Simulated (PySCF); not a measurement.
# CF3COOSiMe3: NMR shifts in solvents

Aim: compute the NMR shifts of CF3COOSiMe3 (`C[Si](C)(C)OC(=O)C(F)(F)F`), and see what a dielectric continuum does where one was used.

The runs use PySCF 2.14.0, with density-fitted response routines of our own; the level of theory stands in each step. All values are computed, except where a source is named. Atoms are numbered from 0 throughout.

**Experimental background.**

From G. Saielli, R. Bini, A. Bagno, Computational 19F NMR. 2. Organic compounds, RSC Adv. 2014, ESI (exp. from Berger-Braun-Kalinowski 1994 and Everett 1995): 19F shift of F8, F9, F10 against CFCl3 (phase not stated) -76.7 ppm.

How close the calculation comes is told below.

## Step 1: The starting structure

20 atoms, charge 0, multiplicity 1; geometry from: GFN2-xTB. The atoms were then displaced at random by about 0.01 Å, so the start is not that level's minimum.

Bonds of the start (Å): C0–Si1 1.91, Si1–C2 1.91, Si1–C3 1.88, Si1–O4 1.73, O4–C5 1.28, C5–O6 1.19, C5–C7 1.58, C7–F8 1.30, C7–F9 1.34, C7–F10 1.36, C0–H11 1.07, C0–H12 1.14, C0–H13 1.06, C2–H14 1.09, C2–H15 1.06, C2–H16 1.09, C3–H17 1.08, C3–H18 1.12, C3–H19 1.08.

## Step 2: Optimising the geometry at PBE0-D3(BJ)/def2-SVP

What the job is given:

```
{"job": {"xc": "PBE0", "basis": "def2-SVP", "d3": "d3bj", "grid": 1, "shake": 0.01, "kind": "geom"}, "charge": 0, "multiplicity": 1}
C     -1.271840    -1.609230    -0.759310
Si    -0.889090     0.081840     0.040840
C     -0.992200     1.547640    -1.172520
C     -1.722590     0.389050     1.694210
O      0.742760    -0.014390     0.597350
C      1.756710    -0.204240    -0.160500
O      1.782760    -0.364530    -1.343780
C      3.089410    -0.230540     0.679080
F      4.152650    -0.436390    -0.047540
F      3.250290     0.918010     1.347970
F      3.024460    -1.210220     1.616010
H     -0.655410    -1.757090    -1.624640
H     -2.354080    -1.617210    -1.101490
H     -1.148380    -2.403330    -0.063270
H     -0.640210     2.461100    -0.694780
H     -1.984900     1.726380    -1.512210
H     -0.338350     1.385080    -2.032920
H     -1.416160     1.305050     2.177660
H     -2.828800     0.469560     1.556770
H     -1.608020    -0.421170     2.399220
```

The run is started by

```console
> OMP_NUM_THREADS=1 python probes_run.py task.json out
```

One launch serves the whole session: the jobs run in the order shown.

The program printed:

```text
step   0  E = -934.15765836  max force = 0.043071
step   1  E = -934.16689307  max force = 0.008230
step   2  E = -934.16721313  max force = 0.006673
step   3  E = -934.16730110  max force = 0.003964
step   4  E = -934.16751040  max force = 0.000884
step   5  E = -934.16752963  max force = 0.000424
step   6  E = -934.16754242  max force = 0.000620
step   7  E = -934.16753641  max force = 0.001026
step   8  E = -934.16754273  max force = 0.000967
step   9  E = -934.16755466  max force = 0.000444
optimisation converged
```

It took 6.3 min on 1 thread of Arm Neoverse N1, shared host; peak memory 0.9 GiB.

Step by step:

| step | energy from step 0 (eV) | largest force component (eV/Å) |
| --- | --- | --- |
| 0 | 0.0000 | 2.2148 |
| 1 | -0.2513 | 0.4232 |
| 2 | -0.2600 | 0.3431 |
| 3 | -0.2624 | 0.2038 |
| 4 | -0.2681 | 0.0455 |
| 5 | -0.2686 | 0.0218 |
| 6 | -0.2690 | 0.0319 |
| 7 | -0.2688 | 0.0528 |
| 8 | -0.2690 | 0.0497 |
| 9 | -0.2693 | 0.0228 |

Distances of close pairs at the start and the end, largest changes first:

| bond | before (Å) | after (Å) | change (Å) |
| --- | --- | --- | --- |
| C0–Si1 | 1.910 | 1.864 | -0.046 |
| Si1–C2 | 1.906 | 1.863 | -0.042 |
| C2–H15 | 1.064 | 1.102 | +0.038 |
| C0–H13 | 1.063 | 1.101 | +0.038 |
| C5–C7 | 1.575 | 1.542 | -0.034 |
| C0–H12 | 1.135 | 1.102 | -0.033 |
| O4–C5 | 1.280 | 1.311 | +0.031 |
| C0–H11 | 1.073 | 1.100 | +0.027 |

The next job starts from the end point, and lists it.

| at the end point | value |
| --- | --- |
| point group (found at 0.08 Å tolerance) | Cs |
| rotational constants (GHz, main isotopes) | 1.678, 0.535, 0.508 |
| dipole moment (D) | 3.64 |

## Step 3: Nuclear shieldings: PBE0/pcSseg-1 in acetone

What the job is given:

```
{"job": {"kind": "nmr", "xc": "PBE0", "basis": "pcSseg-1", "solvent": "acetone", "pop": true}, "charge": 0, "multiplicity": 1}
C     -1.200638    -1.589259    -0.764961
Si    -0.865469     0.063313     0.029435
C     -0.984674     1.477163    -1.178335
C     -1.868936     0.341966     1.572262
O      0.760592     0.025913     0.666038
C      1.828803    -0.149899    -0.073657
O      1.867497    -0.299808    -1.263142
C      3.098873    -0.143891     0.799942
F      4.178907    -0.325666     0.060978
F      3.212707     1.017666     1.441224
F      3.036779    -1.116235     1.707673
H     -0.525482    -1.751079    -1.618093
H     -2.238620    -1.631078    -1.132339
H     -1.062841    -2.412122    -0.046929
H     -0.712217     2.434483    -0.708263
H     -2.018853     1.564805    -1.548875
H     -0.321310     1.307614    -2.039127
H     -1.580649     1.285551     2.060421
H     -2.944229     0.392611     1.339895
H     -1.713213    -0.475165     2.293145
```

With the program's defaults for keys left out, this is: GIAO PBE0/pcSseg-1 NMR shielding, non-relativistic, IEF-PCM acetone.

The program printed:

```text
coarse grid: 18064 points
cycle   1  E = -934.2460374106  dE =  1.638e+00  |g| = 1.323e+00  |ddm| = 3.992e+00
cycle   2  E = -933.7466615487  dE =  4.994e-01  |g| = 2.183e+00  |ddm| = 1.937e+00
cycle   3  E = -934.5492110750  dE = -8.025e-01  |g| = 2.791e-01  |ddm| = 1.320e+00
cycle   4  E = -934.5616894513  dE = -1.248e-02  |g| = 1.223e-01  |ddm| = 2.316e-01
cycle   5  E = -934.5640147658  dE = -2.325e-03  |g| = 3.576e-02  |ddm| = 8.268e-02
cycle   6  E = -934.5642724580  dE = -2.577e-04  |g| = 5.658e-03  |ddm| = 2.499e-02
cycle   7  E = -934.5642782000  dE = -5.742e-06  |g| = 1.953e-03  |ddm| = 4.657e-03
final grid: 173544 points
cycle   8  E = -934.6670464754  dE = -3.814e-05  |g| = 1.455e-02  |ddm| = 2.710e-02
cycle   9  E = -934.6670007249  dE =  4.575e-05  |g| = 2.178e-02  |ddm| = 2.145e-02
cycle  10  E = -934.6670854901  dE = -8.477e-05  |g| = 2.319e-03  |ddm| = 1.274e-02
cycle  11  E = -934.6670865269  dE = -1.037e-06  |g| = 4.876e-04  |ddm| = 1.584e-03
cycle  12  E = -934.6670865596  dE = -3.272e-08  |g| = 2.161e-04  |ddm| = 3.955e-04
cycle  13  E = -934.6670865687  dE = -9.157e-09  |g| = 1.968e-05  |ddm| = 1.482e-04
cycle  14  E = -934.6670865688  dE = -5.753e-11  |g| = 5.649e-06  |ddm| = 1.562e-05
converged SCF energy = -934.6670865688

GIAO shielding tensors (ppm)
atom      isotropic    diamagn.    paramagn.     s11        s22        s33       span
  0 C      186.360     258.410     -72.049    178.227    187.056    193.798     15.571
  1 Si     307.952     883.859    -575.907    300.098    302.160    321.599     21.502
  2 C      186.251     258.383     -72.132    178.262    187.016    193.475     15.212
  3 C      185.898     257.525     -71.627    178.587    185.977    193.128     14.541
  4 O      111.942     408.701    -296.759    -36.033    157.220    214.639    250.672
  5 C       20.108     252.263    -232.156    -75.076     65.349     70.050    145.126
  6 O      -93.392     404.836    -498.228   -326.229   -247.355    293.408    619.638
  7 C       64.833     248.155    -183.322     50.354     62.701     81.443     31.089
  8 F      275.989     464.477    -188.488    201.259    279.881    346.826    145.567
  9 F      264.661     472.777    -208.117    186.606    256.337    351.039    164.433
 10 F      264.521     472.859    -208.338    186.470    256.164    350.929    164.459
 11 H       30.413      33.222      -2.809     25.504     29.235     36.499     10.995
 12 H       31.001      30.569       0.432     26.784     27.947     38.273     11.489
 13 H       30.892      32.166      -1.274     26.826     28.203     37.648     10.823
 14 H       30.870      32.154      -1.284     26.810     28.158     37.642     10.832
 15 H       31.001      30.565       0.436     26.786     27.971     38.246     11.460
 16 H       30.398      33.188      -2.790     25.496     29.185     36.513     11.017
 17 H       30.785      31.732      -0.947     26.564     28.319     37.472     10.908
 18 H       31.020      29.912       1.108     26.697     28.153     38.210     11.513
 19 H       30.786      31.722      -0.936     26.553     28.331     37.474     10.920
```

Wall time 86 s (1 thread of Arm Neoverse N1, shared host); peak memory 1.3 GiB.

Shifts follow as δ = σ(reference) − σ, with reference shieldings (ppm) from runs at the same level and on the same kind of geometry: 1H TMS 31.24, 13C TMS 185.4, 29Si TMS 351.8, 19F CFCl3 180.4, 17O H2O 342.8. The references are single molecules in the same continuum, so shifts against H2O, NH3, PH3, H3PO4 or CFCl3 are not on the usual liquid scales and can be off by tens of ppm. Atoms listed in one row are averaged.

| atoms | environment | σ (ppm) | δ (ppm) | measured |
| --- | --- | --- | --- | --- |
| C5 | carbonyl carbon | 20.1 | 165.3 | – |
| C7 | CF3 carbon | 64.8 | 120.6 | – |
| C0, C2, C3 | methyl carbon bonded to Si | 186.2 | -0.7 | – |
| H11, H12, H13, H14, H15 and 4 more | hydrogen on a methyl carbon bonded to Si | 30.80 | 0.44 | – |
| Si1 | silicon bonded to 3 C, O | 308.0 | 43.8 | – |
| O6 | carbonyl oxygen | -93.4 | 436.2 | – |
| O4 | oxygen bonded to C, Si | 111.9 | 230.8 | – |
| F8, F9, F10 | fluorine of a CF3 group | 268.4 | -88.0 | -76.7 |

Measured values: G. Saielli, R. Bini, A. Bagno, Computational 19F NMR. 2. Organic compounds, RSC Adv. 2014, ESI (exp. from Berger-Braun-Kalinowski 1994 and Everett 1995), against CFCl3.

Charges from the same density, by scheme (e):

| atoms | Mulliken | IAO | Hirshfeld | ESP fit |
| --- | --- | --- | --- | --- |
| C0, C2, C3 | -0.65 | -0.74 | -0.22 | -0.88 |
| Si1 | 1.05 | 1.28 | 0.48 | 1.34 |
| O4 | -0.61 | -0.55 | -0.19 | -0.67 |
| C5 | 0.43 | 0.50 | 0.19 | 0.71 |
| O6 | -0.42 | -0.46 | -0.25 | -0.56 |
| C7 | 0.84 | 0.77 | 0.25 | 0.52 |
| F8, F9, F10 | -0.26 | -0.27 | -0.09 | -0.19 |

Mayer bond orders: C0–Si1 1.01, Si1–C2 1.01, Si1–C3 1.00, Si1–O4 0.67, O4–C5 1.16, C5–O6 1.94, C5–C7 0.87, C7–F8 1.03, C7–F9 1.01, C7–F10 1.01.

## Step 4: NMR shieldings: PBE0/pcSseg-1 in chloroform

Settings changed since step 3:

```diff
@@ -1,2 +1,2 @@
-{"job": {"kind": "nmr", "xc": "PBE0", "basis": "pcSseg-1", "solvent": "acetone", "pop": true}, "charge": 0, "multiplicity": 1}
+{"job": {"kind": "nmr", "xc": "PBE0", "basis": "pcSseg-1", "solvent": "chloroform", "pop": false}, "charge": 0, "multiplicity": 1}
 C     -1.200638    -1.589259    -0.764961
```

With the program's defaults for keys left out, this is: GIAO PBE0/pcSseg-1 NMR shielding, non-relativistic, IEF-PCM chloroform.

The program printed:

```text
coarse grid: 18064 points
cycle   1  E = -934.2420598699  dE =  1.642e+00  |g| = 1.327e+00  |ddm| = 3.992e+00
cycle   2  E = -933.7220266407  dE =  5.200e-01  |g| = 2.212e+00  |ddm| = 1.976e+00
cycle   3  E = -934.5454245920  dE = -8.234e-01  |g| = 2.968e-01  |ddm| = 1.363e+00
cycle   4  E = -934.5596572278  dE = -1.423e-02  |g| = 1.271e-01  |ddm| = 2.476e-01
cycle   5  E = -934.5621752225  dE = -2.518e-03  |g| = 3.672e-02  |ddm| = 8.621e-02
cycle   6  E = -934.5624483315  dE = -2.731e-04  |g| = 5.981e-03  |ddm| = 2.589e-02
cycle   7  E = -934.5624547990  dE = -6.467e-06  |g| = 2.037e-03  |ddm| = 4.990e-03
final grid: 173544 points
cycle   8  E = -934.6652232091  dE = -3.759e-05  |g| = 1.468e-02  |ddm| = 2.716e-02
cycle   9  E = -934.6651749003  dE =  4.831e-05  |g| = 2.217e-02  |ddm| = 2.189e-02
cycle  10  E = -934.6652627201  dE = -8.782e-05  |g| = 2.506e-03  |ddm| = 1.313e-02
cycle  11  E = -934.6652639231  dE = -1.203e-06  |g| = 5.140e-04  |ddm| = 1.713e-03
cycle  12  E = -934.6652639609  dE = -3.780e-08  |g| = 2.109e-04  |ddm| = 4.115e-04
cycle  13  E = -934.6652639698  dE = -8.891e-09  |g| = 2.008e-05  |ddm| = 1.485e-04
cycle  14  E = -934.6652639698  dE = -6.025e-11  |g| = 6.125e-06  |ddm| = 1.625e-05
converged SCF energy = -934.6652639698

GIAO shielding tensors (ppm)
atom      isotropic    diamagn.    paramagn.     s11        s22        s33       span
  0 C      186.202     258.341     -72.139    178.087    186.945    193.575     15.488
  1 Si     308.578     883.856    -575.278    300.653    302.777    322.305     21.652
  2 C      186.093     258.314     -72.221    178.118    186.907    193.254     15.135
  3 C      185.639     257.425     -71.786    178.378    185.744    192.795     14.417
  4 O      113.110     408.627    -295.517    -33.836    159.140    214.025    247.860
  5 C       20.308     252.356    -232.048    -75.582     66.438     70.068    145.649
  6 O      -98.174     404.584    -502.757   -333.628   -253.381    292.488    626.116
  7 C       64.833     248.103    -183.270     50.270     62.672     81.558     31.288
  8 F      275.246     464.417    -189.171    200.610    278.921    346.208    145.598
  9 F      264.491     472.764    -208.273    186.505    256.094    350.875    164.371
 10 F      264.355     472.846    -208.491    186.371    255.927    350.768    164.396
 11 H       30.343      33.142      -2.800     25.425     29.149     36.454     11.029
 12 H       31.076      30.613       0.463     26.885     28.037     38.306     11.421
 13 H       30.922      32.182      -1.260     26.869     28.241     37.657     10.789
 14 H       30.900      32.169      -1.269     26.852     28.196     37.651     10.799
 15 H       31.077      30.610       0.468     26.889     28.062     38.280     11.391
 16 H       30.327      33.107      -2.780     25.415     29.097     36.468     11.053
 17 H       30.782      31.728      -0.946     26.571     28.320     37.456     10.886
 18 H       31.095      29.962       1.133     26.810     28.240     38.235     11.425
 19 H       30.783      31.718      -0.934     26.560     28.332     37.458     10.898
```

It took 81 s on 1 thread of Arm Neoverse N1, shared host; peak memory 1.3 GiB.

Key values: δ C5 164.9, C7 120.3, C0 -0.8, Si1 43.3, H11 0.44 ppm (means over like atoms).

[end of part 1 of 2]
